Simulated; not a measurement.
# ErH: what a guessed cell relaxes into, part 2 of 2

The task: take a trial cell of ErH to zero force and stress.

DFT PBE, scalar-relativistic, plane waves, PAW; 4f electrons in the core of a trivalent norm-conserving potential. The steps go on from the part before.

## Step 5: What went wrong

The clock ran out. It gives no final result.

The suspect setting: kpoints.mp_grid.grid is [20, 19, 21]. The mesh has lower symmetry than the crystal, so equivalent directions are sampled differently.

What to do: set kpoints.mp_grid.grid to [20, 20, 20].

## Step 6: What came out

The summary covers parts 1 to 2. Changes of volume or cell count from the first structure of part 1.

| quantity | value |
| --- | --- |
| symmetry at the end (tolerance 0.05 Å) | space group Fm-3m (No. 225) |
| conventional cell | a = 4.855 Å, b = 4.855 Å, c = 4.855 Å, α = 90.00°, β = 90.00°, γ = 90.00° |
| volume | 14.31 Å³/atom |
| energy over the elements (uncorrected; H, N, O, F and Cl as molecules) | -0.33 eV/atom |
| gap on the mesh | none (metal) |

What this shows: The space group Fm-3m (No. 225) is kept, and the volume per atom shrinks by 2.8 % from the first guess. It lies below the elements, which doesn't yet make it stable: competing phases were not computed in this session. No finished test with a distortion of lower symmetry is shown, so the end may be a saddle point. Spin-orbit coupling is left out for Er. The lanthanide's 4f electrons sit in the core of its potential, so it is trivalent by construction and shows no f bands or moments.

Time and hardware: 3 of the runs behind this (inputs of 2 atoms; 1 unconverged or failed) lasted 1.9 s to 2 min of wall time each, on one thread of Intel Xeon at 2.5 GHz (Skylake/Cascade Lake). For example: PBE single point, 1.9 s; PBE cell relaxation, 2 min. The times give a sense of scale, and aren't a controlled comparison. The hosts were shared, so the times are rough. The program was a development build.
